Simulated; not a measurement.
**ZnF2: a point defect seen from the nuclei (Br on an F site)**

How do the nuclei near a point defect see it? The defect is Br on an F site in ZnF2 (cell charge 0), first unrelaxed. The cell is a supercell built from a computed entry of the Materials Project. Planned: a single point, then a relaxation, then a check of preconditioner.

Computed with an electronic-structure code (DFT, PBE, plane-wave PAW, default files, scalar-relativistic, as far as a step names no other, unless a step's input says otherwise).

### 1 The structure to begin with

Symmetry: Pmm2, No. 25, orthorhombic system. The conventional cell has a = 6.651 Å, b = 9.399 Å, c = 6.651 Å, α = 90.00°, β = 90.00°, γ = 90.00°. Zn (site symmetry m) is surrounded by 5 F at 2.02 to 2.04 Å and 1 Br at 2.04 Å. Around Zn (site symmetry mm2) lie 6 F at 2.02 to 2.04 Å. Zn (site symmetry m) has 6 F at 2.02 to 2.04 Å as nearest neighbours. Zn (site symmetry mm2) has 5 F at 2.02 to 2.04 Å and 1 Br at 2.02 Å as nearest neighbours. Only part of the 20 independent sites is listed.

Coordinates:

```
CELL_PARAMETERS angstrom
4.70294 4.70294 0.00000
-4.70294 4.70294 0.00000
0.00000 0.00000 9.39867
ATOMIC_POSITIONS crystal
Zn 0.50000 0.00000 0.16667
Zn 0.50000 0.00000 0.50000
Zn 0.50000 0.00000 0.83333
Zn 0.00000 0.50000 0.16667
Zn 0.00000 0.50000 0.50000
Zn 0.00000 0.50000 0.83333
Zn 0.00000 0.00000 0.00000
Zn 0.00000 0.00000 0.33333
Zn 0.00000 0.00000 0.66667
Zn 0.50000 0.50000 0.00000
Zn 0.50000 0.50000 0.33333
Zn 0.50000 0.50000 0.66667
Br 0.69686 0.00000 0.00000
F 0.69686 0.00000 0.33333
F 0.69686 0.00000 0.66667
F 0.19686 0.50000 0.00000
F 0.19686 0.50000 0.33333
F 0.19686 0.50000 0.66667
F 0.50000 0.69686 0.16667
F 0.50000 0.69686 0.50000
F 0.50000 0.69686 0.83333
F 0.00000 0.19686 0.16667
F 0.00000 0.19686 0.50000
F 0.00000 0.19686 0.83333
F 0.30314 0.00000 0.00000
F 0.30314 0.00000 0.33333
F 0.30314 0.00000 0.66667
F 0.80314 0.50000 0.00000
F 0.80314 0.50000 0.33333
F 0.80314 0.50000 0.66667
F 0.50000 0.30314 0.16667
F 0.50000 0.30314 0.50000
F 0.50000 0.30314 0.83333
F 0.00000 0.80314 0.16667
F 0.00000 0.80314 0.50000
F 0.00000 0.80314 0.83333
```

Atom 13 of the input is the impurity.

### 2 Gradients at the starting positions

Contents of input.yaml:

```yaml
crystal:
  lattice:
    - [4.70294417, 4.70294417, 0.0]
    - [-4.70294417, 4.70294417, 0.0]
    - [0.0, 0.0, 9.39867063]
  atoms:
    - { symbol: Zn, position: [0.5, 0.0, 0.1666666667] }
    - { symbol: Zn, position: [0.5, 0.0, 0.5] }
    - { symbol: Zn, position: [0.5, 0.0, 0.8333333333] }
    - { symbol: Zn, position: [0.0, 0.5, 0.1666666667] }
    - { symbol: Zn, position: [0.0, 0.5, 0.5] }
    - { symbol: Zn, position: [0.0, 0.5, 0.8333333333] }
    - { symbol: Zn, position: [0.0, 0.0, 0.0] }
    - { symbol: Zn, position: [0.0, 0.0, 0.3333333333] }
    - { symbol: Zn, position: [0.0, 0.0, 0.6666666667] }
    - { symbol: Zn, position: [0.5, 0.5, 0.0] }
    - { symbol: Zn, position: [0.5, 0.5, 0.3333333333] }
    - { symbol: Zn, position: [0.5, 0.5, 0.6666666667] }
    - { symbol: Br, position: [0.69686162, 0.0, 0.0] }
    - { symbol: F, position: [0.69686162, 0.0, 0.3333333333] }
    - { symbol: F, position: [0.69686162, 0.0, 0.6666666667] }
    - { symbol: F, position: [0.19686162, 0.5, 0.0] }
    - { symbol: F, position: [0.19686162, 0.5, 0.3333333333] }
    - { symbol: F, position: [0.19686162, 0.5, 0.6666666667] }
    - { symbol: F, position: [0.5, 0.69686162, 0.1666666667] }
    - { symbol: F, position: [0.5, 0.69686162, 0.5] }
    - { symbol: F, position: [0.5, 0.69686162, 0.8333333333] }
    - { symbol: F, position: [0.0, 0.19686162, 0.1666666667] }
    - { symbol: F, position: [0.0, 0.19686162, 0.5] }
    - { symbol: F, position: [0.0, 0.19686162, 0.8333333333] }
    - { symbol: F, position: [0.30313838, 0.0, 0.0] }
    - { symbol: F, position: [0.30313838, 0.0, 0.3333333333] }
    - { symbol: F, position: [0.30313838, 0.0, 0.6666666667] }
    - { symbol: F, position: [0.80313838, 0.5, 0.0] }
    - { symbol: F, position: [0.80313838, 0.5, 0.3333333333] }
    - { symbol: F, position: [0.80313838, 0.5, 0.6666666667] }
    - { symbol: F, position: [0.5, 0.30313838, 0.1666666667] }
    - { symbol: F, position: [0.5, 0.30313838, 0.5] }
    - { symbol: F, position: [0.5, 0.30313838, 0.8333333333] }
    - { symbol: F, position: [0.0, 0.80313838, 0.1666666667] }
    - { symbol: F, position: [0.0, 0.80313838, 0.5] }
    - { symbol: F, position: [0.0, 0.80313838, 0.8333333333] }
kpoints:
  mp_grid: { grid: [3, 3, 2] }
scf:
  occupations: { method: fermi_dirac, width: 0.01 }
hamiltonian:
  xc: pbe
  pseudopotentials: { kind: paw }
output:
  forces: true
  stress: true
  populations: true
  efg:
    quadrupole_moments_barn: { Zn: 0.122, Br: 0.2579 }
    contact_densities: true
```

On the command line:

```bash
$ dft run input.yaml --threads 1 --pin off --max-ram 3072MiB --backend cpu --events-out ev --progress --plain --runs-dir out
```

Standard output:

```text
Warning: RAYON_NUM_THREADS=1 ignored (pool sized by the plan → 1); use --threads N
Engine: dft, aarch64-unknown-linux-gnu
Pseudopotentials: kind: paw
Pseudopotential: Zn, paw, valence charge 12, recommended cutoff 420 eV (normal), Zn.paw
Pseudopotential: Br, paw, valence charge 7, recommended cutoff 420 eV (normal), Br.paw
Pseudopotential: F, paw, valence charge 7, recommended cutoff 420 eV (normal), F.paw
Functional definition: PBE
  parameter kappa = 0.804
  parameter beta = 0.06672455060314922
  exchange = pbe_x(kappa = kappa, mu = beta*pi^2/3)
  correlation = pbe_c(beta = beta)
Crystal: 36 atoms, lattice volume = 415.754 Å³
Basis set: ecut = 420 eV, 8103 PW (Γ), exchange–correlation on 90×90×128 points (8 copies of the dense FFT grid, shifted against one another)
Bands: 192, of which v1, the nominal top of the filled ones, is band 156 counted from 1 (155 counted from 0)
Symmetry: 4 space group operations
Space group: Pmm2 (ITA 25), of the structure as read, at distance tolerance 7.5e-5 Å
k-points: 8 of 18 (time reversal used)
Non-local potential: Zn, projectors of the file, l = 0: 2, l = 1: 2, l = 2: 3, l = 3: 1
Non-local potential: Br, projectors of the file, l = 0: 2, l = 1: 2, l = 2: 2
Non-local potential: F, projectors of the file, l = 0: 2, l = 1: 2, l = 2: 1
PAW form: soft (Blöchl's): semilocal exchange-correlation on the pseudo side does not see the compensation charge
PAW one-centre angular grid: Zn, 590 points (default); XC on 64 Gauss nodes
PAW one-centre angular grid: Br, 110 points (default); XC on 64 Gauss nodes
PAW one-centre angular grid: F, 110 points (default); XC on 64 Gauss nodes
Initial density: superposition of atomic densities (neutral atoms: chi_scale 0, normalization atom), corrected by the library's trained network
Initial wavefunctions: pseudopotential atomic-orbital guess
Functional: x = pbe(κ = 0.804, μ = 0.2195149727645171), c = pbe(β = 0.06672455060314922)
SCF iter   1: F=—  HF=-61215.717838 eV  |F-HF|=—  |Δ(HF+E_count)|=         —  Δρ=2.40e-3  dr2=1.73e-2  ethr=1.77e-3  ⟨swp⟩=6.0  Hψ=6383  notcnv=0  defer=69
preconditioner: auto → Resta (q_TF=auto, 2.601 Å⁻¹)  ε∞=5.0  [insulator: Δε(μ)=3.165 eV  Ē_g=16.137 eV  σ=0.010 eV  W_gap=1.00  n_scr=122 (ndim 8)  ℏωp=32.2 eV  f_vac=0.108  D(μ)=0.00/eV (n_scr^D=0)  ε∞_Penn≈5.0]
SCF iter   2: F=—  HF=-61215.718629 eV  |F-HF|=—  |Δ(HF+E_count)|=   7.91e-4  Δρ=8.99e-4  dr2=3.10e-3  ethr=5.53e-6  ⟨swp⟩=3.0  Hψ=3620  notcnv=0  defer=245
SCF iter   3: F=—  HF=-61215.718644 eV  |F-HF|=—  |Δ(HF+E_count)|=   1.50e-5  Δρ=5.77e-4  dr2=1.73e-3  ethr=9.95e-7  ⟨swp⟩=2.0  Hψ=2390  notcnv=0  defer=245
SCF iter   4: F=—  HF=-61215.718507 eV  |F-HF|=—  |Δ(HF+E_count)|=   1.37e-4  Δρ=1.89e-4  dr2=1.66e-4  ethr=5.56e-7  ⟨swp⟩=2.0  Hψ=2395  notcnv=0  defer=245
SCF iter   5: F=—  HF=-61215.718492 eV  |F-HF|=—  |Δ(HF+E_count)|=   1.53e-5  Δρ=9.39e-5  dr2=4.50e-5  ethr=5.32e-8  ⟨swp⟩=2.0  Hψ=2434  notcnv=0  defer=245
SCF iter   6: F=—  HF=-61215.718553 eV  |F-HF|=—  |Δ(HF+E_count)|=   6.10e-5  Δρ=3.55e-5  dr2=4.98e-6  ethr=1.44e-8  ⟨swp⟩=2.0  Hψ=2539  notcnv=0  defer=245
SCF iter   7: F=—  HF=-61215.718553 eV  |F-HF|=—  |Δ(HF+E_count)|=   4.20e-7  Δρ=1.81e-5  dr2=9.25e-7  ethr=1.60e-9  ⟨swp⟩=2.0  Hψ=2480  notcnv=0  defer=245
SCF iter   8: F=—  HF=-61215.718553 eV  |F-HF|=—  |Δ(HF+E_count)|=   1.18e-7  Δρ=8.11e-6  dr2=2.05e-7  ethr=2.96e-10  ⟨swp⟩=2.0  Hψ=2463  notcnv=0  defer=245
SCF iter   9: F=-61215.718553 eV  HF=-61215.718553 eV  |F-HF|=1.00e-8  |Δ(HF+E_count)|=   2.35e-8  Δρ=4.36e-6  dr2=5.76e-8  ethr=3.21e-11  ⟨swp⟩=12.9  Hψ=8625  notcnv=0
SCF 1 converged in 9 iterations: F = -61215.718553 eV  dr2 = 5.76e-8
SCF converged after 9 iterations
Free energy (F): -61215.718553 eV
Harris-Foulkes:  -61215.718553 eV  (|F-HF|=1.00e-8)
Internal energy: -61215.718553 eV  (E = F + TS)
E sigma→0 (E₀):  -61215.718553 eV
Fermi energy:    6.423537 eV
--- Per-component energies (eV) ---
  E_band       = -464.687403
  E_kinetic    = 6477.297997
  E_local      = -34090.219031  (includes V_loc(G=0)·N_el)
  E_nonlocal   = 9259.188822
  E_hartree    = 13713.270126
  E_xc         = -3728.620338
  E_vxc        = -3058.967218  (∫ρ·V_xc dr)
  E_paw        = -28904.237602  (= ΣΔE_a)
  E_vpaw       = -6478.559727  (= ΣTr[D̂ρ^β])
  E_aug_tail   = 0.042893  (compensation charges beyond the density's cutoff)
  E_ewald      = -23942.441421
  E_smearing   = -0.000000  (= −TS)
  E_closure    = 0.000000  (closes the sum)
  Σ components = -61215.718553   (vs F -61215.718553, Δ=0.00e0)
--- Forces (eV/Å), atoms counted from 1 ---
  atom   1  Zn    -2.36718484    -2.36718484     4.31431707
  atom   2  Zn     0.06235699     0.06235699     0.00000000
  atom   3  Zn    -2.36718484    -2.36718484    -4.31431707
  atom   4  Zn     0.03928432     0.03928432     0.05748307
  atom   5  Zn     0.00641467     0.00641467     0.00000000
  atom   6  Zn     0.03928432     0.03928432    -0.05748307
  atom   7  Zn     4.35094849     4.35094849     0.00000000
  atom   8  Zn    -0.02030647    -0.02030647     0.04500959
  atom   9  Zn    -0.02030647    -0.02030647    -0.04500959
  atom  10  Zn    -0.06232056    -0.06232056     0.00000000
  atom  11  Zn    -0.01353663    -0.01353663    -0.03478719
  atom  12  Zn    -0.01353663    -0.01353663     0.03478719
  atom  13  Br     1.04842905     1.04842905     0.00000000
  atom  14  F      0.05148015     0.05148015     0.36286078
  atom  15  F      0.05148015     0.05148015    -0.36286078
  atom  16  F      0.00537591     0.00537591     0.00000000
  atom  17  F      0.00528402     0.00528402     0.01910655
  atom  18  F      0.00528402     0.00528402    -0.01910655
  atom  19  F      0.19496576    -0.54845809     0.29356939
  atom  20  F     -0.03308050     0.02496153     0.00000000
  atom  21  F      0.19496576    -0.54845809    -0.29356939
  atom  22  F     -0.02190919     0.48422371     0.42913619
  atom  23  F      0.00348700     0.01453811     0.00000000
  atom  24  F     -0.02190919     0.48422371    -0.42913619
  atom  25  F     -1.13690598    -1.13690598     0.00000000
  atom  26  F      0.06781864     0.06781864    -0.14765613
  atom  27  F      0.06781864     0.06781864     0.14765613
  atom  28  F     -0.00370925    -0.00370925     0.00000000
  atom  29  F     -0.01189408    -0.01189408     0.00076129
  atom  30  F     -0.01189408    -0.01189408    -0.00076129
  atom  31  F     -0.54845809     0.19496576     0.29356939
  atom  32  F      0.02496153    -0.03308050     0.00000000
  atom  33  F     -0.54845809     0.19496576    -0.29356939
  atom  34  F      0.48422371    -0.02190919     0.42913619
  atom  35  F      0.01453811     0.00348700     0.00000000
  atom  36  F      0.48422371    -0.02190919    -0.42913619
  max |Σ_I F_I| component: 3.00e-5 eV/Å
--- Stress (GPa, compression-positive) ---
       12.709944       4.023017       0.000000
        4.023017      12.709944       0.000000
        0.000000       0.000000      14.256759
  P = ⅓ Tr σ = 13.2255 GPa (132.255 kbar)
--- PAW observables at the nuclei: V_zz in 10²¹ V/m², potentials from the cell's mean, atoms counted from 1 ---
  atom   1  Zn V_zz =    -5.218812   η = 0.5423   by run symmetry: allowed   C_q = -15.3952 MHz
            electrostatic potential = -3942.548328 V   contact ρ = 166586.709697 e/Å³
  atom   2  Zn V_zz =    +2.085177   η = 0.0128   by run symmetry: allowed   C_q = +6.1512 MHz
            electrostatic potential = -3942.963903 V   contact ρ = 166574.532052 e/Å³
  atom   3  Zn V_zz =    -5.218812   η = 0.5423   by run symmetry: allowed   C_q = -15.3952 MHz
            electrostatic potential = -3942.548328 V   contact ρ = 166586.709697 e/Å³
  atom   4  Zn V_zz =    +2.150961   η = 0.0029   by run symmetry: allowed   C_q = +6.3452 MHz
            electrostatic potential = -3942.976237 V   contact ρ = 166574.627867 e/Å³
  atom   5  Zn V_zz =    +2.097630   η = 0.0577   by run symmetry: allowed   C_q = +6.1879 MHz
            electrostatic potential = -3942.988732 V   contact ρ = 166574.517564 e/Å³
  atom   6  Zn V_zz =    +2.150961   η = 0.0029   by run symmetry: allowed   C_q = +6.3452 MHz
            electrostatic potential = -3942.976237 V   contact ρ = 166574.627867 e/Å³
  atom   7  Zn V_zz =    -6.551111   η = 0.4184   by run symmetry: allowed   C_q = -19.3254 MHz
            electrostatic potential = -3942.487003 V   contact ρ = 166588.108039 e/Å³
  atom   8  Zn V_zz =    +2.053488   η = 0.0740   by run symmetry: allowed   C_q = +6.0577 MHz
            electrostatic potential = -3942.955591 V   contact ρ = 166574.555260 e/Å³
  atom   9  Zn V_zz =    +2.053488   η = 0.0740   by run symmetry: allowed   C_q = +6.0577 MHz
            electrostatic potential = -3942.955591 V   contact ρ = 166574.555260 e/Å³
  atom  10  Zn V_zz =    +2.154800   η = 0.0972   by run symmetry: allowed   C_q = +6.3565 MHz
            electrostatic potential = -3942.951950 V   contact ρ = 166574.705373 e/Å³
  atom  11  Zn V_zz =    +2.121980   η = 0.1034   by run symmetry: allowed   C_q = +6.2597 MHz
            electrostatic potential = -3943.014091 V   contact ρ = 166574.715164 e/Å³
  atom  12  Zn V_zz =    +2.121980   η = 0.1034   by run symmetry: allowed   C_q = +6.2597 MHz
            electrostatic potential = -3943.014091 V   contact ρ = 166574.715164 e/Å³
  atom  13  Br V_zz =   -24.333360   η = 0.1826   by run symmetry: allowed   C_q = -151.7427 MHz
            electrostatic potential = -4907.926704 V   contact ρ = 293230.291353 e/Å³
  atom  14  F  V_zz =    -8.627430   η = 0.5701   by run symmetry: allowed
            electrostatic potential = -738.308715 V   contact ρ = 3127.407333 e/Å³
  atom  15  F  V_zz =    -8.627430   η = 0.5701   by run symmetry: allowed
            electrostatic potential = -738.308715 V   contact ρ = 3127.407333 e/Å³
  atom  16  F  V_zz =    -8.931099   η = 0.4153   by run symmetry: allowed
            electrostatic potential = -738.244930 V   contact ρ = 3127.374299 e/Å³
  atom  17  F  V_zz =    -8.933715   η = 0.4111   by run symmetry: allowed
            electrostatic potential = -738.271444 V   contact ρ = 3127.376212 e/Å³
  atom  18  F  V_zz =    -8.933715   η = 0.4111   by run symmetry: allowed
            electrostatic potential = -738.271444 V   contact ρ = 3127.376212 e/Å³
  atom  19  F  V_zz =    -8.601524   η = 0.3416   by run symmetry: allowed
            electrostatic potential = -738.351773 V   contact ρ = 3127.575257 e/Å³
  atom  20  F  V_zz =    -8.957967   η = 0.4252   by run symmetry: allowed
            electrostatic potential = -738.250659 V   contact ρ = 3127.363239 e/Å³
  atom  21  F  V_zz =    -8.601524   η = 0.3416   by run symmetry: allowed
            electrostatic potential = -738.351773 V   contact ρ = 3127.575257 e/Å³
  atom  22  F  V_zz =    -8.726404   η = 0.4782   by run symmetry: allowed
            electrostatic potential = -738.317279 V   contact ρ = 3127.515097 e/Å³
  atom  23  F  V_zz =    -8.958809   η = 0.4142   by run symmetry: allowed
            electrostatic potential = -738.241415 V   contact ρ = 3127.363390 e/Å³
  atom  24  F  V_zz =    -8.726404   η = 0.4782   by run symmetry: allowed
            electrostatic potential = -738.317279 V   contact ρ = 3127.515097 e/Å³
  atom  25  F  V_zz =    -8.258536   η = 0.1870   by run symmetry: allowed
            electrostatic potential = -738.325619 V   contact ρ = 3127.747997 e/Å³
  atom  26  F  V_zz =    -9.114471   η = 0.3843   by run symmetry: allowed
            electrostatic potential = -738.148277 V   contact ρ = 3127.331338 e/Å³
  atom  27  F  V_zz =    -9.114471   η = 0.3843   by run symmetry: allowed
            electrostatic potential = -738.148277 V   contact ρ = 3127.331338 e/Å³
  atom  28  F  V_zz =    -8.903721   η = 0.4084   by run symmetry: allowed
            electrostatic potential = -738.205632 V   contact ρ = 3127.400153 e/Å³
  atom  29  F  V_zz =    -8.943618   η = 0.4063   by run symmetry: allowed
            electrostatic potential = -738.254645 V   contact ρ = 3127.365697 e/Å³
  atom  30  F  V_zz =    -8.943618   η = 0.4063   by run symmetry: allowed
            electrostatic potential = -738.254645 V   contact ρ = 3127.365697 e/Å³
  atom  31  F  V_zz =    -8.601524   η = 0.3416   by run symmetry: allowed
            electrostatic potential = -738.351773 V   contact ρ = 3127.575257 e/Å³
  atom  32  F  V_zz =    -8.957967   η = 0.4252   by run symmetry: allowed
            electrostatic potential = -738.250659 V   contact ρ = 3127.363239 e/Å³
  atom  33  F  V_zz =    -8.601524   η = 0.3416   by run symmetry: allowed
            electrostatic potential = -738.351773 V   contact ρ = 3127.575257 e/Å³
  atom  34  F  V_zz =    -8.726404   η = 0.4782   by run symmetry: allowed
            electrostatic potential = -738.317279 V   contact ρ = 3127.515097 e/Å³
  atom  35  F  V_zz =    -8.958809   η = 0.4142   by run symmetry: allowed
            electrostatic potential = -738.241415 V   contact ρ = 3127.363390 e/Å³
  atom  36  F  V_zz =    -8.726404   η = 0.4782   by run symmetry: allowed
            electrostatic potential = -738.317279 V   contact ρ = 3127.515097 e/Å³
--- Band table (eV; the first three rows and the last of 8) ---
[... 4 lines left out ...]
--- Löwdin populations: 36 sites ---
  site symbol       q [e]
     0     Zn     10.4900
     1     Zn     10.4515
     2     Zn     10.4900
     3     Zn     10.4542
     4     Zn     10.4516
     5     Zn     10.4542
     6     Zn     10.4971
     7     Zn     10.4537
     8     Zn     10.4537
     9     Zn     10.4586
    10     Zn     10.4538
    11     Zn     10.4538
    12     Br      7.3909
    13      F      7.7205
    14      F      7.7205
    15      F      7.7147
    16      F      7.7146
    17      F      7.7146
    18      F      7.7215
    19      F      7.7143
    20      F      7.7215
    21      F      7.7214
    22      F      7.7141
    23      F      7.7214
    24      F      7.7220
    25      F      7.7089
    26      F      7.7089
    27      F      7.7167
    28      F      7.7146
    29      F      7.7146
    30      F      7.7215
    31      F      7.7143
    32      F      7.7215
    33      F      7.7214
    34      F      7.7141
    35      F      7.7214
  spilling = 0.004963 (of n_electrons = 312.000000)
```

Run time: 2.5 min. Hardware: 1 thread of Arm Neoverse V1, shared host; peak memory 1 GiB.

State: gap on the mesh 3.22 eV, largest force 6.153 eV/Å, pressure 13.2 GPa.

The printed gradients, by site: 12 of 20, those nearest the defect, the farthest of each element and the two largest gradients.

```
site           atoms  distance from the defect (Å)  V_zz (10²¹ V/m²)     η     C_Q (MHz)
  Br              13                          0.00             -24.3  0.18   -152 (⁸¹Br)
 Zn7               7                          2.02             -6.55  0.42  -19.3 (⁶⁷Zn)
 Zn1            1, 3                          2.04             -5.22  0.54  -15.4 (⁶⁷Zn)
 F25              25                          2.62             -8.26  0.19             –
 F19  19, 21, 31, 33                          2.87             -8.60  0.34             –
 F22  22, 24, 34, 36                          2.87             -8.73  0.48             –
 F14          14, 15                          3.13             -8.63  0.57             –
 F28              28                          3.40             -8.90  0.41             –
Zn10              10                          3.57              2.15  0.10   6.36 (⁶⁷Zn)
 F26          26, 27                          4.08             -9.11  0.38             –
 F17          17, 18                          5.65             -8.93  0.41             –
 Zn5               5                          6.10              2.10  0.06   6.19 (⁶⁷Zn)
```

V_zz is the principal component of the electric field gradient with the largest magnitude, η = (V_xx − V_yy)/V_zz and C_Q = eQV_zz/h. Nuclear quadrupole moments: year-2017 set (Pyykkö). A dash under C_Q marks elements without a common quadrupolar isotope.

Direction of the V_zz axis (Cartesian unit vector):

```
site  atom      x      y     z
 Zn1     1  -0.41  -0.41  0.81
 Zn2     2   0.71   0.71  0.00
 Zn4     4   0.71   0.71  0.01
 Zn5     5   0.71   0.71  0.00
 Zn7     7   0.71   0.71  0.00
 Zn8     8   0.71  -0.71  0.00
Zn10    10  -0.71   0.71  0.00
Zn11    11   0.71  -0.71  0.00
  Br    13   0.71  -0.71  0.00
 F14    14   0.71  -0.71  0.00
```

(Continued in part 2 of 3.)
